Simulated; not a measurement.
# BaGaGeH: one candidate structure, part 2 of 2

Where does BaGaGeH go from the start given, SrCuSF type (P4/nmm, No. 129)?

DFT PBEsol, scalar-relativistic, plane waves, PAW. Earlier steps stand in the parts before.

### Step 4. Full relaxation (candidate A)

File input.yaml:

```yaml
crystal:
  lattice:
    - [4.3900711981, 0.0, 0.0]
    - [0.0, 4.3900711981, 0.0]
    - [0.0, 0.0, 8.5025422048]
  atoms:
    - { symbol: Ba, position: [0.5, 0.0, 0.3382162375] }
    - { symbol: Ba, position: [0.0, 0.5, 0.6617837625] }
    - { symbol: Ga, position: [0.5, 0.5, 0.0] }
    - { symbol: Ga, position: [0.0, 0.0, 0.0] }
    - { symbol: Ge, position: [0.5, 0.0, 0.8264889118] }
    - { symbol: Ge, position: [0.0, 0.5, 0.1735110882] }
    - { symbol: H, position: [0.5, 0.5, 0.5] }
    - { symbol: H, position: [0.0, 0.0, 0.5] }
basis:
  ecutwfc: 420
kpoints:
  mp_grid: { grid: [8, 8, 6] }
hamiltonian:
  xc: pbesol
scf:
  occupations: { method: gaussian, width: 0.1 }
output:
  forces: true
  stress: true
  eigenvalues: true
  write_density: true
  write_potential: true
  elf: true
  volumetric_format: npy
relax:
  adjacent_minimum: "off"
  f_tol: 0.01
  max_steps: 80
  cell: { stress_tol: 0.05 }
```

Run with:

```sh
dft run input.yaml --threads 1 --pin off --max-ram 2560MiB --backend cpu --events-out ev --progress --plain --runs-dir out
```

Standard output:

```text
Warning: RAYON_NUM_THREADS=1 ignored (pool sized by the plan → 1); use --threads N
Engine: dft, aarch64-unknown-linux-gnu
Pseudopotentials: kind: paw
Pseudopotential: Ba, paw, valence charge 10, recommended cutoff 420 eV (normal), Ba.paw
Pseudopotential: Ga, paw, valence charge 13, recommended cutoff 420 eV (normal), Ga.paw
Pseudopotential: Ge, paw, valence charge 14, recommended cutoff 420 eV (normal), Ge.paw
Pseudopotential: H, paw, valence charge 1, recommended cutoff 420 eV (normal), H.paw
Functional definition: PBEsol
  exchange = pbesol_x
  correlation = pbesol_c
Crystal: 8 atoms, lattice volume = 163.867 Å³
Basis set: ecut = 420 eV, 3205 PW (Γ), exchange–correlation on 60×60×120 points (8 copies of the dense FFT grid, shifted against one another)
Bands: 46, of which v1, the nominal top of the filled ones, is band 38 counted from 1 (37 counted from 0)
Symmetry: 16 space group operations
Space group: P4/nmm (ITA 129), of the structure as read, at distance tolerance 5.5e-5 Å
k-points: 60 of 384
Non-local potential: Ba, projectors of the file, l = 0: 3, l = 1: 2, l = 2: 2, l = 3: 2
Non-local potential: Ga, projectors of the file, l = 0: 2, l = 1: 2, l = 2: 3, l = 3: 1
Non-local potential: Ge, projectors of the file, l = 0: 2, l = 1: 2, l = 2: 3, l = 3: 1
Non-local potential: H, projectors of the file, l = 0: 2, l = 1: 1
PAW form: soft (Blöchl's): semilocal exchange-correlation on the pseudo side does not see the compensation charge
PAW frozen core: Ba, regenerated for the run's functional, and the local potential with it (the file was generated under x = pbe(κ = 0.804, μ = 0.2195149727645171), c = pbe(β = 0.06672455060314922))
PAW frozen core: Ga, regenerated for the run's functional, and the local potential with it (the file was generated under x = pbe(κ = 0.804, μ = 0.2195149727645171), c = pbe(β = 0.06672455060314922))
PAW frozen core: Ge, regenerated for the run's functional, and the local potential with it (the file was generated under x = pbe(κ = 0.804, μ = 0.2195149727645171), c = pbe(β = 0.06672455060314922))
PAW one-centre angular grid: Ba, 194 points (default); XC on 64 Gauss nodes
PAW one-centre angular grid: Ga, 590 points (default); XC on 64 Gauss nodes
PAW one-centre angular grid: Ge, 590 points (default); XC on 64 Gauss nodes
PAW one-centre angular grid: H, 110 points (default); XC on 64 Gauss nodes
Initial density: superposition of atomic densities (neutral atoms: chi_scale 0, normalization atom), corrected by the library's trained network
Initial wavefunctions: pseudopotential atomic-orbital guess
Functional: x = pbesol(κ = 0.804, μ = 0.12345679012345678), c = pbesol(β = 0.046)
SCF iter   1: F=—  HF=-27753.732682 eV  |F-HF|=—  |Δ(HF+E_count)|=         —  Δρ=4.22e-3  dr2=4.41e-2  ethr=1.77e-3  ⟨swp⟩=9.5  Hψ=12206  notcnv=0  defer=1
preconditioner: auto → Kerker (q_TF=auto, 2.400 Å⁻¹)  [metal: Δε(μ)=0.032 eV  Ē_g=16.671 eV  σ=0.100 eV  W_gap=0.18  n_scr=38 (ndim 8)  ℏωp=24.6 eV  f_vac=0.000  D(μ)=1.52/eV (n_scr^D=2)]
SCF iter   2: F=—  HF=-27753.722317 eV  |F-HF|=—  |Δ(HF+E_count)|=   1.04e-2  Δρ=2.46e-3  dr2=2.05e-2  ethr=5.80e-5  ⟨swp⟩=2.0  Hψ=4254  notcnv=0  defer=5
SCF iter   3: F=—  HF=-27753.718345 eV  |F-HF|=—  |Δ(HF+E_count)|=   3.97e-3  Δρ=5.88e-4  dr2=3.75e-3  ethr=2.70e-5  ⟨swp⟩=2.0  Hψ=3121  notcnv=0  defer=5
SCF iter   4: F=—  HF=-27753.717932 eV  |F-HF|=—  |Δ(HF+E_count)|=   4.13e-4  Δρ=3.62e-4  dr2=1.31e-3  ethr=4.94e-6  ⟨swp⟩=2.0  Hψ=4059  notcnv=0  defer=5
SCF iter   5: F=—  HF=-27753.717816 eV  |F-HF|=—  |Δ(HF+E_count)|=   1.16e-4  Δρ=3.21e-4  dr2=3.96e-4  ethr=1.73e-6  ⟨swp⟩=2.0  Hψ=4133  notcnv=0  defer=5
SCF iter   6: F=—  HF=-27753.717640 eV  |F-HF|=—  |Δ(HF+E_count)|=   1.76e-4  Δρ=1.09e-4  dr2=4.33e-5  ethr=5.21e-7  ⟨swp⟩=2.0  Hψ=4170  notcnv=0  defer=5
SCF iter   7: F=—  HF=-27753.717648 eV  |F-HF|=—  |Δ(HF+E_count)|=   8.07e-6  Δρ=5.17e-5  dr2=7.73e-6  ethr=5.70e-8  ⟨swp⟩=2.0  Hψ=4722  notcnv=0  defer=17
SCF iter   8: F=—  HF=-27753.717643 eV  |F-HF|=—  |Δ(HF+E_count)|=   4.92e-6  Δρ=1.66e-5  dr2=8.99e-7  ethr=1.02e-8  ⟨swp⟩=2.0  Hψ=4779  notcnv=0  defer=18
SCF iter   9: F=-27753.717643 eV  HF=-27753.717643 eV  |F-HF|=4.25e-8  |Δ(HF+E_count)|=   2.04e-8  Δρ=5.99e-6  dr2=7.78e-8  ethr=1.32e-10  ⟨swp⟩=12.9  Hψ=20957  notcnv=0
SCF 1 converged in 9 iterations: F = -27753.717643 eV  dr2 = 7.78e-8
relax step   1: F+E_penalty+E_count = -27753.71764310 eV  Δ(F+E_penalty+E_count) = +0.000e0 eV  max|allowed force component| = 6.666e-2 eV/Å  Δτ_max = 0.0000 Å  P = +0.012 GPa  Ω = 163.867 Å³  (9 SCF iters, dr2 threshold 1.00e-7 eV, accepted)
Crystal: 8 atoms, lattice volume = 164.842 Å³
Basis set: ecut = 420 eV, 3221 PW (Γ), exchange–correlation on 60×60×120 points (8 copies of the dense FFT grid, shifted against one another)
Initial density: handed on by an earlier stage of this run
Initial wavefunctions: those handed on with the density
iter 1 solved again at ethr=9.03e-5 eV; its pass at ethr=3.10e-3 eV (dr2=6.87e-2 eV) is discarded
SCF iter   1: F=—  HF=-27753.713811 eV  |F-HF|=—  |Δ(HF+E_count)|=         —  Δρ=3.17e-3  dr2=6.87e-2  ethr=9.03e-5  ⟨swp⟩=1.0  Hψ=11985  notcnv=0
preconditioner: auto → Kerker (q_TF=auto, 2.398 Å⁻¹)  [metal: Δε(μ)=0.022 eV  Ē_g=16.699 eV  σ=0.100 eV  W_gap=0.12  n_scr=38 (ndim 8)  ℏωp=24.5 eV  f_vac=0.000  D(μ)=1.36/eV (n_scr^D=2)]
SCF iter   2: F=—  HF=-27753.706748 eV  |F-HF|=—  |Δ(HF+E_count)|=   7.06e-3  Δρ=2.00e-3  dr2=3.91e-2  ethr=9.03e-5  ⟨swp⟩=1.0  Hψ=2760  notcnv=0
SCF iter   3: F=—  HF=-27753.698189 eV  |F-HF|=—  |Δ(HF+E_count)|=   8.56e-3  Δρ=7.31e-4  dr2=3.07e-3  ethr=5.15e-5  ⟨swp⟩=2.0  Hψ=3635  notcnv=0
SCF iter   4: F=—  HF=-27753.697798 eV  |F-HF|=—  |Δ(HF+E_count)|=   3.90e-4  Δρ=2.65e-4  dr2=3.39e-4  ethr=4.04e-6  ⟨swp⟩=2.8  Hψ=5035  notcnv=0  defer=1
SCF iter   5: F=—  HF=-27753.697708 eV  |F-HF|=—  |Δ(HF+E_count)|=   9.04e-5  Δρ=1.37e-4  dr2=6.43e-5  ethr=4.46e-7  ⟨swp⟩=2.0  Hψ=4880  notcnv=0  defer=1
SCF iter   6: F=—  HF=-27753.697711 eV  |F-HF|=—  |Δ(HF+E_count)|=   3.20e-6  Δρ=5.30e-5  dr2=7.91e-6  ethr=8.47e-8  ⟨swp⟩=2.0  Hψ=4898  notcnv=0  defer=1
SCF iter   7: F=—  HF=-27753.697711 eV  |F-HF|=—  |Δ(HF+E_count)|=   3.18e-8  Δρ=1.39e-5  dr2=5.16e-7  ethr=1.04e-8  ⟨swp⟩=2.1  Hψ=3864  notcnv=0  defer=1
SCF iter   8: F=-27753.697711 eV  HF=-27753.697711 eV  |F-HF|=3.16e-9  |Δ(HF+E_count)|=   3.19e-8  Δρ=3.21e-6  dr2=2.57e-8  ethr=3.65e-10  ⟨swp⟩=11.2  Hψ=21108  notcnv=0
SCF 2 converged in 8 iterations: F = -27753.697711 eV  dr2 = 2.57e-8
relax step   2: F+E_penalty+E_count = -27753.69771104 eV  Δ(F+E_penalty+E_count) = +1.993e-2 eV  max|allowed force component| = 3.276e-1 eV/Å  Δτ_max = 0.0752 Å  P = -0.167 GPa  Ω = 164.842 Å³  energy of the carried Pulay correction = -2.121e-4 eV  (8 SCF iters, dr2 threshold 2.78e-7 eV, rejected (line search))
Crystal: 8 atoms, lattice volume = 163.546 Å³
iter 1 solved again at ethr=5.25e-5 eV; its pass at ethr=3.10e-3 eV (dr2=3.99e-2 eV) is discarded
SCF iter   1: F=—  HF=-27753.729474 eV  |F-HF|=—  |Δ(HF+E_count)|=         —  Δρ=2.58e-3  dr2=4.08e-2  ethr=5.25e-5  ⟨swp⟩=1.3  Hψ=11842  notcnv=0
preconditioner: auto → Kerker (q_TF=auto, 2.401 Å⁻¹)  [metal: Δε(μ)=0.049 eV  Ē_g=16.742 eV  σ=0.100 eV  W_gap=0.26  n_scr=38 (ndim 8)  ℏωp=24.6 eV  f_vac=0.000  D(μ)=1.49/eV (n_scr^D=2)]
SCF iter   2: F=—  HF=-27753.724814 eV  |F-HF|=—  |Δ(HF+E_count)|=   4.66e-3  Δρ=1.61e-3  dr2=2.26e-2  ethr=5.25e-5  ⟨swp⟩=1.0  Hψ=2760  notcnv=0
SCF iter   3: F=—  HF=-27753.719693 eV  |F-HF|=—  |Δ(HF+E_count)|=   5.12e-3  Δρ=5.63e-4  dr2=1.79e-3  ethr=2.97e-5  ⟨swp⟩=2.0  Hψ=3641  notcnv=0
SCF iter   4: F=—  HF=-27753.719581 eV  |F-HF|=—  |Δ(HF+E_count)|=   1.12e-4  Δρ=3.48e-4  dr2=5.32e-4  ethr=2.35e-6  ⟨swp⟩=2.0  Hψ=4453  notcnv=0
SCF iter   5: F=—  HF=-27753.719367 eV  |F-HF|=—  |Δ(HF+E_count)|=   2.14e-4  Δρ=1.45e-4  dr2=7.80e-5  ethr=7.00e-7  ⟨swp⟩=2.0  Hψ=4896  notcnv=0
SCF iter   6: F=—  HF=-27753.719373 eV  |F-HF|=—  |Δ(HF+E_count)|=   6.11e-6  Δρ=6.48e-5  dr2=1.12e-5  ethr=1.03e-7  ⟨swp⟩=2.0  Hψ=4319  notcnv=0
SCF iter   7: F=—  HF=-27753.719368 eV  |F-HF|=—  |Δ(HF+E_count)|=   5.25e-6  Δρ=3.32e-5  dr2=2.34e-6  ethr=1.48e-8  ⟨swp⟩=2.0  Hψ=4901  notcnv=0
SCF iter   8: F=—  HF=-27753.719369 eV  |F-HF|=—  |Δ(HF+E_count)|=   7.15e-7  Δρ=1.21e-5  dr2=3.52e-7  ethr=3.08e-9  ⟨swp⟩=2.0  Hψ=4917  notcnv=0
SCF iter   9: F=—  HF=-27753.719369 eV  |F-HF|=—  |Δ(HF+E_count)|=   3.20e-8  Δρ=2.40e-6  dr2=1.35e-8  ethr=4.64e-10  ⟨swp⟩=2.0  Hψ=3679  notcnv=0
SCF iter  10: F=—  HF=-27753.719369 eV  |F-HF|=—  |Δ(HF+E_count)|=   3.75e-9  Δρ=5.93e-7  dr2=6.45e-10  ethr=1.78e-11  ⟨swp⟩=2.0  Hψ=3745  notcnv=0
SCF iter  11: F=-27753.719369 eV  HF=-27753.719369 eV  |F-HF|=7.28e-12  |Δ(HF+E_count)|=  2.91e-10  Δρ=1.55e-7  dr2=6.12e-11  ethr=1.00e-12  ⟨swp⟩=5.4  Hψ=15065  notcnv=0
the search or the solves at the SCF's close seem to have found levels that the self-consistency loop had missed (the run counts 2). By its estimate they hold under 1e-12 electrons; where the run keeps them, the occupations were computed again with them
SCF 3 converged in 11 iterations: F = -27753.719369 eV  dr2 = 6.12e-11
relax step   3: F+E_penalty+E_count = -27753.71936861 eV  Δ(F+E_penalty+E_count) = -1.726e-3 eV  max|allowed force component| = 6.646e-3 eV/Å  Δτ_max = 0.0145 Å  P = +0.066 GPa  Ω = 163.546 Å³  energy of the carried Pulay correction = +7.016e-5 eV  (11 SCF iters, accepted)
[... 11 lines left out ...]
relax step   4: F+E_penalty+E_count = -27753.71941336 eV  Δ(F+E_penalty+E_count) = -4.475e-5 eV  max|allowed force component| = 6.715e-3 eV/Å  Δτ_max = 0.0014 Å  P = +0.019 GPa  Ω = 163.768 Å³  energy of the carried Pulay correction = +2.174e-5 eV  (7 SCF iters, dr2 threshold 2.97e-8 eV, accepted)
[... 12 lines left out ...]
relax step   5: F+E_penalty+E_count = -27753.71944284 eV  Δ(F+E_penalty+E_count) = -2.948e-5 eV  max|allowed force component| = 4.320e-3 eV/Å  Δτ_max = 0.0017 Å  P = -0.017 GPa  Ω = 163.955 Å³  energy of the carried Pulay correction = -1.911e-5 eV  (8 SCF iters, dr2 threshold 8.24e-9 eV, accepted)
Initial wavefunctions: pseudopotential atomic-orbital guess (no wavefunctions were taken with the density)
iter 1 solved again at ethr=9.85e-7 eV; its pass at ethr=3.10e-3 eV (dr2=7.48e-4 eV) is discarded
SCF iter   1: F=—  HF=-27753.719280 eV  |F-HF|=—  |Δ(HF+E_count)|=         —  Δρ=1.94e-4  dr2=1.28e-6  ethr=9.85e-7  ⟨swp⟩=2.6  Hψ=17717  notcnv=0
eigensolver tolerance schedule: the retry pair's looser diagonalisation over-reported the residual by 581.50 of it (diagonalisation noise at 0.23 of the residual, at the tolerance the schedule requests for it); recorded, not acted on — ethr = c·dr2/N_el stays at c = 1.0e-1
preconditioner: auto → Kerker (q_TF=auto, 2.400 Å⁻¹)  [metal: Δε(μ)=0.074 eV  Ē_g=16.739 eV  σ=0.100 eV  W_gap=0.37  n_scr=38 (ndim 8)  ℏωp=24.6 eV  f_vac=0.000  D(μ)=1.54/eV (n_scr^D=2)]
SCF iter   2: F=—  HF=-27753.719429 eV  |F-HF|=—  |Δ(HF+E_count)|=   1.49e-4  Δρ=9.83e-5  dr2=3.31e-7  ethr=1.69e-9  ⟨swp⟩=2.1  Hψ=4991  notcnv=0
SCF iter   3: F=—  HF=-27753.719473 eV  |F-HF|=—  |Δ(HF+E_count)|=   4.40e-5  Δρ=5.46e-6  dr2=1.59e-8  ethr=4.36e-10  ⟨swp⟩=2.0  Hψ=4975  notcnv=0  defer=1
SCF iter   4: F=—  HF=-27753.719473 eV  |F-HF|=—  |Δ(HF+E_count)|=   2.62e-8  Δρ=8.16e-7  dr2=5.07e-10  ethr=2.09e-11  ⟨swp⟩=2.0  Hψ=4863  notcnv=0  defer=1
SCF iter   5: F=—  HF=-27753.719473 eV  |F-HF|=—  |Δ(HF+E_count)|=  3.82e-10  Δρ=2.01e-7  dr2=8.15e-11  ethr=1.00e-12  ⟨swp⟩=7.7  Hψ=15776  notcnv=0
SCF iter   6: F=-27753.719473 eV  HF=-27753.719473 eV  |F-HF|=2.18e-11  |Δ(HF+E_count)|=  1.82e-11  Δρ=9.73e-8  dr2=2.88e-11  ethr=1.00e-12  ⟨swp⟩=5.0  Hψ=11996  notcnv=0
SCF 6 converged in 6 iterations: F = -27753.719473 eV  dr2 = 2.88e-11
relax step   6: F+E_penalty+E_count = -27753.71947324 eV  Δ(F+E_penalty+E_count) = -3.040e-5 eV  max|allowed force component| = 4.335e-3 eV/Å  Δτ_max = 0.0000 Å  P = -0.016 GPa  Ω = 163.955 Å³  stress off target by 2.12e-2 GPa  SCF on the basis re-selected at this cell (its energy is not comparable with the rows above)  (6 SCF iters)
basis re-selected at this cell: Δ(F+E_penalty+E_count) = -3.040e-5 eV, ΔP = +0.000 GPa vs the last step (what re-selecting the basis moved, of the pressure what is left beyond the Pulay correction that the steps carried, after the strain that the cell walked since its last selection, with what the two solves' SCF thresholds leave and, on support functions, any second-order correction that the steps lacked; it is no measure of the basis error at this ecutwfc). This SCF's stress stands 2.12e-2 GPa from its target on what of the cell is left free (relax.cell.stress_tol is 5.00e-2 GPa) and its largest allowed force component is 4.33e-3 eV/Å (relax.f_tol is 1.00e-2 eV/Å): within both
SCF converged after 6 iterations
Free energy (F): -27753.719473 eV
Harris-Foulkes:  -27753.719473 eV  (|F-HF|=2.18e-11)
Internal energy: -27753.711761 eV  (E = F + TS)
E sigma→0 (E₀):  -27753.715617 eV
Entropy (-TS):   -0.007712 eV (-0.964 meV/atom)
Fermi energy:    8.876463 eV
--- Per-component energies (eV) ---
  E_band       = -436.852914
  E_kinetic    = 820.238823
  E_local      = -11500.803944  (includes V_loc(G=0)·N_el)
  E_nonlocal   = 1805.413951
  E_hartree    = 5247.287676
  E_xc         = -641.153142
  E_vxc        = -543.343110  (∫ρ·V_xc dr)
  E_paw        = -18132.608436  (= ΣΔE_a)
  E_vpaw       = -1512.932494  (= ΣTr[D̂ρ^β])
  E_aug_tail   = -0.001881  (compensation charges beyond the density's cutoff)
  E_ewald      = -5355.949502
  E_core_change = 3.864694  (= ΣΔE_core)
  E_smearing   = -0.007712  (= −TS)
  E_closure    = -0.000000  (closes the sum)
  Σ components = -27753.719473   (vs F -27753.719473, Δ=0.00e0)
--- Forces (eV/Å), atoms counted from 1 ---
  atom   1  Ba     0.00000000     0.00000000     0.00074743
  atom   2  Ba     0.00000000     0.00000000    -0.00074743
  atom   3  Ga     0.00000000     0.00000000     0.00000000
  atom   4  Ga     0.00000000     0.00000000     0.00000000
  atom   5  Ge     0.00000000     0.00000000     0.00433460
  atom   6  Ge     0.00000000     0.00000000    -0.00433460
  atom   7  H      0.00000000     0.00000000     0.00000000
  atom   8  H      0.00000000     0.00000000     0.00000000
  max |Σ_I F_I| component: 2.17e-19 eV/Å
--- Stress (GPa, compression-positive) ---
       -0.021200       0.000000       0.000000
        0.000000      -0.021200       0.000000
        0.000000       0.000000      -0.006913
  P = ⅓ Tr σ = -0.0164 GPa (-0.164 kbar)
--- Band table (eV; the first three rows and the last of 60) ---
  k-point 0: bands = ["-18.2134", "-18.1326", "-15.1855", "-15.1841", "-15.1791", "-15.1781", "-15.1781", "-15.1776", "-15.1758", "-15.1758", "-15.1628", "-15.1623", "-6.0377", "-6.0166", "-5.9282", "-5.9282", "-5.9224", "-5.8513", "-5.8513", "-5.8334", "-5.8100", "-5.7501", "-4.0273", "-3.4497", "-3.4171", "-3.4171", "-3.2006", "-3.2006", "-1.7400", "0.8519", "4.4491", "5.8165", "6.2220", "6.2220", "6.7035", "6.8740", "8.0532", "9.1368", "9.1368", "9.5550", "9.6065", "12.4081", "12.4081", "12.5043", "13.2754", "13.5731"]
  k-point 1: bands = ["-18.2133", "-18.1327", "-15.1855", "-15.1841", "-15.1791", "-15.1781", "-15.1781", "-15.1776", "-15.1758", "-15.1758", "-15.1629", "-15.1622", "-6.0377", "-6.0166", "-5.9283", "-5.9283", "-5.9224", "-5.8513", "-5.8513", "-5.8334", "-5.8100", "-5.7501", "-4.0020", "-3.4997", "-3.4150", "-3.4150", "-3.2028", "-3.2028", "-1.6860", "0.8031", "4.5150", "5.8506", "6.2227", "6.2227", "6.5486", "6.6278", "8.4910", "9.1475", "9.1475", "9.6108", "9.7756", "12.2128", "12.3061", "12.3061", "12.9350", "13.2936"]
  k-point 2: bands = ["-18.2131", "-18.1329", "-15.1855", "-15.1841", "-15.1791", "-15.1781", "-15.1781", "-15.1776", "-15.1759", "-15.1759", "-15.1630", "-15.1622", "-6.0379", "-6.0166", "-5.9284", "-5.9284", "-5.9224", "-5.8513", "-5.8513", "-5.8334", "-5.8100", "-5.7501", "-3.9330", "-3.6143", "-3.4106", "-3.4106", "-3.2073", "-3.2073", "-1.5778", "0.7026", "4.6763", "5.9409", "6.0840", "6.2240", "6.2240", "6.4617", "9.1692", "9.1692", "9.2870", "9.7266", "10.2064", "11.5320", "12.0446", "12.1555", "12.1555", "13.3163"]
  k-point 59: bands = ["-18.1289", "-18.1289", "-15.1809", "-15.1809", "-15.1799", "-15.1799", "-15.1781", "-15.1781", "-15.1762", "-15.1762", "-15.1611", "-15.1611", "-5.9693", "-5.9693", "-5.9529", "-5.9529", "-5.8974", "-5.8974", "-5.8386", "-5.8386", "-5.8083", "-5.8083", "-3.9108", "-3.9108", "-3.4941", "-3.4941", "-3.4786", "-3.4786", "0.6361", "0.6361", "2.4389", "2.4389", "6.1507", "6.1507", "6.1846", "6.1846", "7.3067", "7.3067", "11.4808", "11.4808", "11.5631", "11.5631", "12.9508", "12.9508", "15.2081", "15.2081"]
--- Relaxed structure (5 steps of the walk, 4 accepted, 1 SCFs on fresh bases) ---
  F+E_penalty+E_count = -27753.71947324 eV   max|allowed force component| = 4.335e-3 eV/Å   (the final SCF, on the basis selected at the relaxed cell)
  cell:  # Å, volume = 163.9548 Å³
    - [4.380486210608507, -7.725348481852755e-35, 0.0]
    - [-3.8626742409263774e-35, 4.380486210608507, 0.0]
    - [0.0, 0.0, 8.544357927024786]
  atoms:
    - { symbol: Ba, position: [0.5, -2.57051543327541e-37, 0.3397230549269265] }
    - { symbol: Ba, position: [8.097123614817571e-35, 0.5, 0.6602769450730737] }
    - { symbol: Ga, position: [0.5, 0.5, 2.5503011837411373e-20] }
    - { symbol: Ga, position: [-5.612292029317998e-35, -2.5705154332754193e-37, 2.550301183741056e-20] }
    - { symbol: Ge, position: [0.5, -1.2595525623049555e-35, 0.8256807623058531] }
    - { symbol: Ge, position: [-4.5155387777871527e-35, 0.5, 0.17431923769414698] }
    - { symbol: H, position: [0.5, 0.5, 0.5] }
    - { symbol: H, position: [1.3795099491911417e-35, 3.855773149913129e-36, 0.5] }
```

Run time: 5.1 min. Hardware: 1 thread of Arm Neoverse V1, shared host; peak memory 0.65 GiB.

Step by step:

| step | E - E(step 1) (eV/cell) | largest force component (eV/Å) | pressure (GPa) | volume (Å³) |
| --- | --- | --- | --- | --- |
| 1 | 0.0000 | 0.0667 | 0.01 | 163.87 |
| 2 | 0.0199 | 0.3276 | -0.17 | 164.84 |
| 3 | -0.0017 | 0.0066 | 0.07 | 163.55 |
| 4 | -0.0018 | 0.0067 | 0.02 | 163.77 |
| 5 | -0.0018 | 0.0043 | -0.02 | 163.95 |
| 6 | -0.0018 | 0.0043 | -0.02 | 163.95 |

Step 1 is the start. Step 6 repeats the geometry before it on a plane-wave basis chosen anew for that cell, so its energy need not be comparable with the rows above. Step 2 was tried and not accepted.

|  | before | after | change |
| --- | --- | --- | --- |
| a (Å) | 4.390 | 4.380 | -0.2 % |
| b (Å) | 4.390 | 4.380 | -0.2 % |
| c (Å) | 8.503 | 8.544 | +0.5 % |
| volume (Å³/atom) | 20.48 | 20.49 | +0.1 % |
| shortest distance (Å) | 2.590 | 2.583 | -0.3 % |
| space group (0.01 Å) | P4/nmm | P4/nmm | same |

The run keeps the 16 symmetry operations of the start, so it could not have lowered the symmetry.

Density in a lattice plane of the grid's cell (edges 4.38 and 8.54 Å, at 0.000 of the third edge), which holds Ba and Ga and Ge and H.

Ten even steps from '0' (0.03 e/Å³) to '9' (52.16 e/Å³):
```
100000000000
000000000000
000001610000
000001610000
000000000000
000000000000
000000000000
000000000000
000000000000
000000000000
000000000000
000000000000
000000000000
000000000000
000000000000
000000000000
000000000000
000000000000
100000000000
920000000002
```
Columns run along the first of these edges and rows up along the second, over one cell in 12 and 20 even steps from the bottom left corner. Atoms in the plane (fractional): Ba at (0.50, 0.34), Ga at (1.00, 0.00), Ge at (0.50, 0.83), H at (0.00, 0.50).

ELF in the same plane.

Values, 12 rows by 6 columns:
```
0.23 0.36 0.45 0.28 0.45 0.36
0.43 0.56 0.34 0.04 0.34 0.56
0.10 0.39 0.53 0.33 0.53 0.39
0.09 0.11 0.58 0.76 0.58 0.11
0.96 0.62 0.09 0.09 0.09 0.62
1.00 0.88 0.12 0.41 0.12 0.88
0.96 0.23 0.83 0.81 0.83 0.23
0.09 0.20 0.82 0.03 0.82 0.20
0.10 0.08 0.80 0.85 0.80 0.08
0.43 0.22 0.08 0.22 0.08 0.22
0.23 0.29 0.17 0.09 0.17 0.29
0.49 0.23 0.37 0.32 0.37 0.23
```
Columns run along the first of these edges and rows up along the second, over one cell in 6 and 12 even steps from the bottom left corner. Atoms in the plane (fractional): Ba at (0.50, 0.34), Ga at (1.00, 0.00), Ge at (0.50, 0.83), H at (0.00, 0.50).

Both are smooth fields of the valence electrons: close to the nuclei they are not physical.

Outside the cores ELF peaks at 1.00 at H; 0.77 beside Ge, off the lines to its neighbours, 1.3 Å from Ge; 0.60 on the Ge–Ga line, 1.3 Å from Ge.

### Step 5. Results

What follows sums up all 2 parts.

Formation energies count from the elements, computed with the same settings in runs not shown here.

Rows marked E are candidates relaxed earlier by the same steps.

| candidate | start | space group at the end | atoms | volume (Å³/atom) | energy above the lowest (meV/atom) | gap on the mesh (eV) | formation energy (eV/atom) |
| --- | --- | --- | --- | --- | --- | --- | --- |
| E1 | structure reported for this formula (P3m1, No. 156) | P3m1 | 4 | 20.46 | 0.0 | 0.20 | -0.565 |
| A | SrCuSF type (P4/nmm, No. 129) | P4/nmm | 8 | 20.49 | 79.4 | 0.00 | -0.486 |
| E2 | LaCuSO type (P4/nmm, No. 129) | P4/nmm | 8 | 20.48 | 79.4 | 0.00 | -0.486 |

What this shows: E1 (P3m1) is lowest, 79 meV/atom under A. Other structures, not tried here, may lie lower. With -0.57 eV/atom the lowest lies under the elements, which doesn't yet make it stable against other compounds of them.
